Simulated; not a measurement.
# Bi2MoO6: properties at the relaxed cell, part 2 of 3

The task, for Bi2MoO6: see how the gap depends on the functional.

DFT PBE, scalar-relativistic, plane waves, PAW. Steps at another level of theory say so in their titles or inputs.

### Step 2. Level of theory: r2SCAN

The input, input.yaml:

```yaml
crystal:
  lattice:
    - [5.6772827483, 0.0, 0.0]
    - [0.0, 16.5039008352, 0.0]
    - [0.0, 0.0, 5.7051355166]
  atoms:
    - { symbol: Bi, position: [0.5281200188, 0.4240011082, 0.9325356874] }
    - { symbol: Bi, position: [0.4718799812, 0.5759988918, 0.4325356874] }
    - { symbol: Bi, position: [0.9718799812, 0.4240011082, 0.4325356874] }
    - { symbol: Bi, position: [0.0281200188, 0.5759988918, 0.9325356874] }
    - { symbol: Bi, position: [0.4715934979, 0.0761008574, 0.9396807157] }
    - { symbol: Bi, position: [0.5284065021, 0.9238991426, 0.4396807157] }
    - { symbol: Bi, position: [0.0284065021, 0.0761008574, 0.4396807157] }
    - { symbol: Bi, position: [0.9715934979, 0.9238991426, 0.9396807157] }
    - { symbol: Mo, position: [0.0018951723, 0.2498880546, -0.024676347] }
    - { symbol: Mo, position: [0.9981048277, 0.7501119454, 0.475323653] }
    - { symbol: Mo, position: [0.4981048277, 0.2498880546, 0.475323653] }
    - { symbol: Mo, position: [0.5018951723, 0.7501119454, -0.024676347] }
    - { symbol: O, position: [0.7157037147, 0.2163151384, 0.2764112169] }
    - { symbol: O, position: [0.2842962853, 0.7836848616, 0.7764112169] }
    - { symbol: O, position: [0.7842962853, 0.2163151384, 0.7764112169] }
    - { symbol: O, position: [0.2157037147, 0.7836848616, 0.2764112169] }
    - { symbol: O, position: [0.2671755911, 0.2835886302, 0.2916011805] }
    - { symbol: O, position: [0.7328244089, 0.7164113698, 0.7916011805] }
    - { symbol: O, position: [0.2328244089, 0.2835886302, 0.7916011805] }
    - { symbol: O, position: [0.7671755911, 0.7164113698, 0.2916011805] }
    - { symbol: O, position: [0.2340056296, 0.4993554943, 0.2203864397] }
    - { symbol: O, position: [0.7659943704, 0.5006445057, 0.7203864397] }
    - { symbol: O, position: [0.2659943704, 0.4993554943, 0.7203864397] }
    - { symbol: O, position: [0.7340056296, 0.5006445057, 0.2203864397] }
    - { symbol: O, position: [0.6102057684, 0.3492800763, 0.5762682463] }
    - { symbol: O, position: [0.3897942316, 0.6507199237, 1.0762682463] }
    - { symbol: O, position: [0.8897942316, 0.3492800763, 1.0762682463] }
    - { symbol: O, position: [0.1102057684, 0.6507199237, 0.5762682463] }
    - { symbol: O, position: [0.1076881535, 0.1503099289, 0.0822277907] }
    - { symbol: O, position: [0.8923118465, 0.8496900711, 0.5822277907] }
    - { symbol: O, position: [0.3923118465, 0.1503099289, 0.5822277907] }
    - { symbol: O, position: [0.6076881535, 0.8496900711, 0.0822277907] }
    - { symbol: O, position: [0.2672716095, 0.9997935432, 0.2280650697] }
    - { symbol: O, position: [0.7327283905, 0.0002064568, 0.7280650697] }
    - { symbol: O, position: [0.2327283905, 0.9997935432, 0.7280650697] }
    - { symbol: O, position: [0.7672716095, 0.0002064568, 0.2280650697] }
basis:
  ecutwfc: 500
kpoints:
  mp_grid: { grid: [6, 2, 6] }
  band_path:
    path:
      - [[0.0, 0.0, 0.0], [0.5, 0.0, 0.0], [0.5, 0.5, 0.0], [0.0, 0.5, 0.0], [0.0, 0.0, 0.0], [0.0, 0.0, 0.5], [0.5, 0.0, 0.5], [0.5, 0.5, 0.5], [0.0, 0.5, 0.5], [0.0, 0.0, 0.5]]
      - [[0.5, 0.0, 0.0], [0.5, 0.0, 0.5]]
      - [[0.0, 0.5, 0.0], [0.0, 0.5, 0.5]]
      - [[0.5, 0.5, 0.0], [0.5, 0.5, 0.5]]
    npoints: 10
hamiltonian:
  xc: r2scan
scf:
  occupations: { method: gaussian, width: 0.02 }
  n_extra_bands: 90
output:
  forces: true
  stress: true
  eigenvalues: true
  populations: true
  dos: { projected: true, de: 0.02, nscf_kmesh: { grid: [9, 3, 9] } }
  bader: false
  write_density: true
  write_potential: true
  elf: true
  volumetric_format: npy
```

The run is started by

```console
$ dft run input.yaml --threads 8 --pin off --max-ram 22528MiB --backend cpu --events-out ev --progress --plain --runs-dir out
```

The program printed:

```text
Warning: RAYON_NUM_THREADS=8 ignored (pool sized by the plan → 8); use --threads N
scf.n_extra_bands = 90 over 160 filled bands (N_el = 320.0): the run solves 250 bands
Engine: dft, x86_64-unknown-linux-gnu
Pseudopotentials: kind: paw
Pseudopotential: Bi, paw, valence charge 15, recommended cutoff 500 eV (meta_gga), Bi.paw
Pseudopotential: Mo, paw, valence charge 14, recommended cutoff 500 eV (meta_gga), Mo.paw
Pseudopotential: O, paw, valence charge 6, recommended cutoff 500 eV (meta_gga), O.paw
Functional definition: r2SCAN
  parameter k0 = 0.174
  parameter k1 = 0.065
  parameter a1 = 4.9479
  exchange = r2scan_x(k0 = k0, k1 = k1, a1 = a1)
  correlation = r2scan_c
Crystal: 36 atoms, lattice volume = 534.556 Å³
Basis set: ecut = 500 eV, 13593 PW (Γ), exchange–correlation on 180×500×180 points (64 copies of the dense FFT grid, shifted against one another)
Bands: 250, of which v1, the nominal top of the filled ones, is band 160 counted from 1 (159 counted from 0)
Symmetry: 4 space group operations
Space group: Pca21 (ITA 29), of the structure as read, at distance tolerance 8.1e-5 Å
k-points: 32 of 72 (time reversal used)
Non-local potential: Bi, projectors of the file, l = 0: 2, l = 1: 2, l = 2: 2, l = 3: 2
Non-local potential: Mo, projectors of the file, l = 0: 3, l = 1: 2, l = 2: 2, l = 3: 1
Non-local potential: O, projectors of the file, l = 0: 2, l = 1: 2, l = 2: 1
PAW form: soft (Blöchl's): semilocal exchange-correlation on the pseudo side does not see the compensation charge
PAW frozen core: Bi, regenerated for the run's functional (the file was generated under x = pbe(κ = 0.804, μ = 0.2195149727645171), c = pbe(β = 0.06672455060314922))
PAW frozen core: Mo, regenerated for the run's functional (the file was generated under x = pbe(κ = 0.804, μ = 0.2195149727645171), c = pbe(β = 0.06672455060314922))
PAW frozen core: O, regenerated for the run's functional (the file was generated under x = pbe(κ = 0.804, μ = 0.2195149727645171), c = pbe(β = 0.06672455060314922))
PAW one-centre angular grid: Bi, 590 points (default); XC on 160 Gauss nodes
PAW one-centre angular grid: Mo, 590 points (default); XC on 160 Gauss nodes
PAW one-centre angular grid: O, 302 points (default); XC on 160 Gauss nodes
Initial density: superposition of atomic densities (neutral atoms: chi_scale 0, normalization atom), corrected by the library's trained network
Initial wavefunctions: pseudopotential atomic-orbital guess
Functional: x = r2scan, c = r2scan; τ floored in thin density (d = 2e-4 eV/Å³)
SCF iter   1: F=—  HF=-132804.684372 eV  |F-HF|=—  |Δ(HF+E_count)|=         —  Δρ=1.55e-2  dr2=1.84e0  dr2_τ=1.89e0  ethr=1.77e-3  ⟨swp⟩=6.4  Hψ=34533  notcnv=0  defer=1178
preconditioner: auto → Resta (q_TF=auto, 2.505 Å⁻¹)  ε∞=2.7  [insulator: Δε(μ)=2.947 eV  Ē_g=20.802 eV  σ=0.020 eV  W_gap=1.00  n_scr=152 (ndim 8)  ℏωp=27.3 eV  f_vac=0.056  D(μ)=0.00/eV (n_scr^D=0)  ε∞_Penn≈2.7]
SCF iter   2: F=—  HF=-132804.937617 eV  |F-HF|=—  |Δ(HF+E_count)|=   2.53e-1  Δρ=1.12e-2  dr2=6.21e-1  dr2_τ=2.05e-1  ethr=5.76e-4  ⟨swp⟩=2.1  Hψ=12449  notcnv=0  defer=2666
SCF iter   3: F=—  HF=-132804.845189 eV  |F-HF|=—  |Δ(HF+E_count)|=   9.24e-2  Δρ=3.83e-3  dr2=4.28e-2  dr2_τ=3.44e-3  ethr=1.94e-4  ⟨swp⟩=2.0  Hψ=8150  notcnv=0  defer=2666
[... 5 lines left out ...]
SCF iter   9: F=—  HF=-132804.843300 eV  |F-HF|=—  |Δ(HF+E_count)|=   8.62e-7  Δρ=8.99e-6  dr2=3.83e-7  dr2_τ=4.95e-8  ethr=1.30e-9  ⟨swp⟩=2.0  Hψ=8297  notcnv=0  defer=2666
SCF iter  10: F=—  HF=-132804.843300 eV  |F-HF|=—  |Δ(HF+E_count)|=   7.04e-8  Δρ=4.38e-6  dr2=1.02e-7  dr2_τ=1.43e-8  ethr=3.13e-11  ⟨swp⟩=18.9  Hψ=73376  notcnv=0
SCF iter  11: F=-132804.843300 eV  HF=-132804.843300 eV  |F-HF|=1.72e-9  |Δ(HF+E_count)|=   8.41e-9  Δρ=1.68e-6  dr2=1.36e-8  dr2_τ=9.79e-10  ethr=3.13e-11  ⟨swp⟩=8.0  Hψ=36924  notcnv=0
SCF 1 converged in 11 iterations: F = -132804.843300 eV  dr2 = 1.36e-8
NSCF: frozen V_eff on 124 k-points
NSCF: frozen V_eff on 50 k-points
SCF converged after 11 iterations
Free energy (F): -132804.843300 eV
Harris-Foulkes:  -132804.843300 eV  (|F-HF|=1.72e-9)
Internal energy: -132804.843300 eV  (E = F + TS)
E sigma→0 (E₀):  -132804.843300 eV
Fermi energy:    9.308362 eV
--- Per-component energies (eV) ---
  E_band       = -2019.070547
  E_kinetic    = 8343.071112
  E_local      = -25530.653774  (includes V_loc(G=0)·N_el)
  E_nonlocal   = 6221.328783
  E_hartree    = 8624.437601
  E_xc         = -3595.897499
  E_vxc        = -4800.956117  (∫ρ·V_xc dr)
  E_paw        = -102204.744169  (= ΣΔE_a)
  E_vpaw       = -3817.269934  (= ΣTr[D̂ρ^β])
  E_aug_tail   = 0.022389  (compensation charges beyond the density's cutoff)
  E_vtau       = 316.507717  (kinetic-family band-sum trace: ∫τ·v_τ [+ j·A + Jᵃ·Aᵃ] dr)
  E_ewald      = -24667.760723
  E_core_change = 5.352981  (= ΣΔE_core)
  E_smearing   = -0.000000  (= −TS)
  E_closure    = -0.000000  (closes the sum)
  Σ components = -132804.843300   (vs F -132804.843300, Δ=0.00e0)
--- Forces (eV/Å), atoms counted from 1 ---
  atom   1  Bi     0.11204416     0.23600636    -0.16542427
  atom   2  Bi    -0.11204416    -0.23600636    -0.16542427
  atom   3  Bi    -0.11204416     0.23600636    -0.16542427
  atom   4  Bi     0.11204416    -0.23600636    -0.16542427
  atom   5  Bi    -0.11394063    -0.23845508    -0.16900398
  atom   6  Bi     0.11394063     0.23845508    -0.16900398
  atom   7  Bi     0.11394063    -0.23845508    -0.16900398
  atom   8  Bi    -0.11394063     0.23845508    -0.16900398
  atom   9  Mo     0.01104827    -0.00013016    -0.24946070
  atom  10  Mo    -0.01104827     0.00013016    -0.24946070
  atom  11  Mo    -0.01104827    -0.00013016    -0.24946070
  atom  12  Mo     0.01104827     0.00013016    -0.24946070
  atom  13  O     -0.22958688     0.16199434     0.23254297
  atom  14  O      0.22958688    -0.16199434     0.23254297
  atom  15  O      0.22958688     0.16199434     0.23254297
  atom  16  O     -0.22958688    -0.16199434     0.23254297
  atom  17  O      0.25116299    -0.16350322     0.19991971
  atom  18  O     -0.25116299     0.16350322     0.19991971
  atom  19  O     -0.25116299    -0.16350322     0.19991971
  atom  20  O      0.25116299     0.16350322     0.19991971
  atom  21  O     -0.00911296     0.13440291     0.12586040
  atom  22  O      0.00911296    -0.13440291     0.12586040
  atom  23  O      0.00911296     0.13440291     0.12586040
  atom  24  O     -0.00911296    -0.13440291     0.12586040
  atom  25  O     -0.10633704    -0.17941058    -0.04361756
  atom  26  O      0.10633704     0.17941058    -0.04361756
  atom  27  O      0.10633704    -0.17941058    -0.04361756
  atom  28  O     -0.10633704     0.17941058    -0.04361756
  atom  29  O     -0.09416851     0.18113870    -0.05310933
  atom  30  O      0.09416851    -0.18113870    -0.05310933
  atom  31  O      0.09416851     0.18113870    -0.05310933
  atom  32  O     -0.09416851    -0.18113870    -0.05310933
  atom  33  O      0.00794881     0.13477429     0.12233120
  atom  34  O     -0.00794881    -0.13477429     0.12233120
  atom  35  O     -0.00794881     0.13477429     0.12233120
  atom  36  O      0.00794881    -0.13477429     0.12233120
  max |Σ_I F_I| component: 1.54e-4 eV/Å
--- Stress (GPa, compression-positive) ---
       -4.640049      -0.000000      -0.000000
       -0.000000      -4.465711      -0.000000
       -0.000000      -0.000000      -4.571395
  P = ⅓ Tr σ = -4.5591 GPa (-45.591 kbar)
--- Band table (eV; the first three rows and the last of 32) ---
[... 4 lines left out ...]
--- Löwdin populations: 36 sites ---
  site symbol       q [e]
     0     Bi     13.4660
     1     Bi     13.4660
     2     Bi     13.4660
     3     Bi     13.4660
     4     Bi     13.4664
     5     Bi     13.4664
     6     Bi     13.4664
     7     Bi     13.4664
     8     Mo     12.3049
     9     Mo     12.3049
    10     Mo     12.3049
    11     Mo     12.3049
    12      O      6.6112
    13      O      6.6112
    14      O      6.6112
    15      O      6.6112
    16      O      6.6150
    17      O      6.6150
    18      O      6.6150
    19      O      6.6150
    20      O      6.8475
    21      O      6.8475
    22      O      6.8475
    23      O      6.8475
    24      O      6.7240
    25      O      6.7240
    26      O      6.7240
    27      O      6.7240
    28      O      6.7265
    29      O      6.7265
    30      O      6.7265
    31      O      6.7265
    32      O      6.8464
    33      O      6.8464
    34      O      6.8464
    35      O      6.8464
  spilling = 0.004901 (of n_electrons = 320.000000)
```

Wall time 11 min (8 threads of Intel Xeon Platinum 8259CL at 2.50GHz (Skylake/Cascade Lake), shared host); peak memory 17 GiB.

Per atom:

```csv
atom,Löwdin electrons
Bi1,13.47
Bi2,13.47
Bi3,13.47
Bi4,13.47
Bi5,13.47
Bi6,13.47
Bi7,13.47
Bi8,13.47
Mo9,12.30
Mo10,12.30
Mo11,12.30
Mo12,12.30
O13,6.61
O14,6.61
O15,6.61
O16,6.61
O17,6.62
O18,6.62
O19,6.62
O20,6.62
O21,6.85
O22,6.85
O23,6.85
O24,6.85
O25,6.72
O26,6.72
O27,6.72
O28,6.72
O29,6.73
O30,6.73
O31,6.73
O32,6.73
O33,6.85
O34,6.85
O35,6.85
O36,6.85
```

The Löwdin counts miss 1.57 of the 320 electrons, which the atomic orbitals do not span, so they are no charges.

bands.tsv at the labelled points (eV, zero at the valence-band top; the bands nearest the gap):

| point | band 157 | band 158 | band 159 | band 160 | band 161 | band 162 | band 163 | band 164 |
| --- | --- | --- | --- | --- | --- | --- | --- | --- |
| Γ | -0.54 | -0.29 | -0.20 | 0.00 | 2.63 | 2.69 | 3.17 | 3.20 |
| X | -0.26 | -0.26 | -0.25 | -0.25 | 2.91 | 2.91 | 2.96 | 2.96 |
| S | -0.26 | -0.26 | -0.25 | -0.25 | 2.91 | 2.91 | 2.96 | 2.96 |
| Y | -0.44 | -0.44 | -0.09 | -0.08 | 2.66 | 2.68 | 3.20 | 3.21 |
| Γ | -0.54 | -0.29 | -0.20 | 0.00 | 2.63 | 2.69 | 3.17 | 3.20 |
| Z | -0.34 | -0.34 | -0.29 | -0.29 | 2.81 | 2.81 | 3.05 | 3.05 |
| U | -0.25 | -0.25 | -0.25 | -0.25 | 3.20 | 3.20 | 3.20 | 3.20 |
| R | -0.28 | -0.28 | -0.28 | -0.28 | 3.20 | 3.20 | 3.20 | 3.20 |
| T | -0.33 | -0.33 | -0.30 | -0.30 | 2.94 | 2.94 | 2.94 | 2.94 |
| Z | -0.34 | -0.34 | -0.29 | -0.29 | 2.81 | 2.81 | 3.05 | 3.05 |
| X | -0.26 | -0.26 | -0.25 | -0.25 | 2.91 | 2.91 | 2.96 | 2.96 |
| U | -0.25 | -0.25 | -0.25 | -0.25 | 3.20 | 3.20 | 3.20 | 3.20 |
| Y | -0.44 | -0.44 | -0.09 | -0.08 | 2.66 | 2.68 | 3.20 | 3.21 |
| T | -0.33 | -0.33 | -0.30 | -0.30 | 2.94 | 2.94 | 2.94 | 2.94 |
| S | -0.26 | -0.26 | -0.25 | -0.25 | 2.91 | 2.91 | 2.96 | 2.96 |
| R | -0.28 | -0.28 | -0.28 | -0.28 | 3.20 | 3.20 | 3.20 | 3.20 |

Highest filled and lowest empty level along the path:

```
distance (1/Å)  highest filled (eV)  lowest empty (eV)
          0.00                 0.00               2.63
          0.22                -0.06               2.67
          0.44                -0.18               2.83
          0.59                -0.25               2.91
          0.67                -0.25               2.91
          0.74                -0.25               2.91
          0.97                -0.17               2.78
          1.19                -0.09               2.67
          1.34                -0.05               2.66
          1.41                -0.01               2.64
          1.49                 0.00               2.63
          1.71                -0.06               2.69
          1.93                -0.21               2.76
          2.15                -0.28               2.85
          2.37                -0.25               3.05
          2.59                -0.25               3.20
          2.67                -0.25               3.20
          2.74                -0.27               3.20
          2.89                -0.29               3.17
          3.11                -0.29               3.03
          3.34                -0.30               2.94
          3.41                -0.30               2.87
          3.49                -0.29               2.82
          3.58                -0.25               2.92
          3.80                -0.22               3.04
          4.02                -0.23               3.18
          4.19                -0.09               2.67
          4.41                -0.17               2.76
          4.63                -0.30               2.94
          4.79                -0.25               2.96
          5.01                -0.24               3.12
```

States per cell in windows of 1 eV, from dos.tsv and pdos.tsv (zero at the valence-band top):

| from | to | total | Bi 6p | Mo 4d | O 2p |
| --- | --- | --- | --- | --- | --- |
| -8 | -7 | 1.51 | 0.02 | 0.03 | 0.23 |
| -7 | -6 | 0.00 | 0.00 | 0.00 | 0.00 |
| -6 | -5 | 11.01 | 0.82 | 3.06 | 6.65 |
| -5 | -4 | 24.29 | 2.16 | 5.36 | 15.79 |
| -4 | -3 | 24.18 | 2.58 | 3.27 | 17.33 |
| -3 | -2 | 27.12 | 2.59 | 1.09 | 22.22 |
| -2 | -1 | 33.45 | 0.95 | 0.48 | 30.91 |
| -1 | 0 | 23.94 | 0.90 | 0.20 | 20.52 |
| 0 | 1 | 0.01 | 0.00 | 0.00 | 0.01 |
| 1 | 2 | 0.00 | 0.00 | 0.00 | 0.00 |
| 2 | 3 | 3.56 | 0.29 | 2.00 | 1.08 |
| 3 | 4 | 16.93 | 2.24 | 8.30 | 5.14 |
| 4 | 5 | 13.17 | 5.57 | 3.12 | 2.87 |
| 5 | 6 | 16.59 | 8.10 | 2.71 | 3.60 |
| 6 | 7 | 20.08 | 10.81 | 2.45 | 5.00 |
| 7 | 8 | 13.05 | 6.02 | 2.14 | 3.68 |

A further 174 or so states lie below the table's range.

Density in a lattice plane of the grid's cell (edges 16.50 and 5.71 Å, at 0.002 of the third edge), which holds Bi and Mo.

Ten even steps from '0' (0.01 e/Å³) to '9' (6.36 e/Å³):
```
000000200000025100000052
000000000000000000001000
049100000184000014941000
025000000152000000200000
000010000000000000000000
000014941000048100000194
```
Columns run along the first of these edges and rows up along the second, over one cell in 24 and 6 even steps from the bottom left corner. Atoms in the plane (fractional): Bi at (0.58, 0.93), Bi at (0.08, 0.44), Mo at (0.25, 0.98), Mo at (0.75, 0.48).

ELF in the same plane.

Ten even steps from '0' (0.01) to '9' (0.77):
```
100002510000154500000544
014401000341001881118810
241640004725202987578920
144500000544100002520000
001892118710014300010341
202997478920251740004614
```
Columns run along the first of these edges and rows up along the second, over one cell in 24 and 6 even steps from the bottom left corner. Atoms in the plane (fractional): Bi at (0.58, 0.93), Bi at (0.08, 0.44), Mo at (0.25, 0.98), Mo at (0.75, 0.48).

Both are smooth fields of the valence electrons: close to the nuclei they are not physical.

The highest ELF values outside the cores: 0.86 in the shell around O, 0.6 Å from O; 0.85 beside O, off the lines to its neighbours, 0.6 Å from O; 0.59 beside Bi, off the lines to its neighbours, 1.3 Å from Bi.

(Continued in part 3 of 3.)
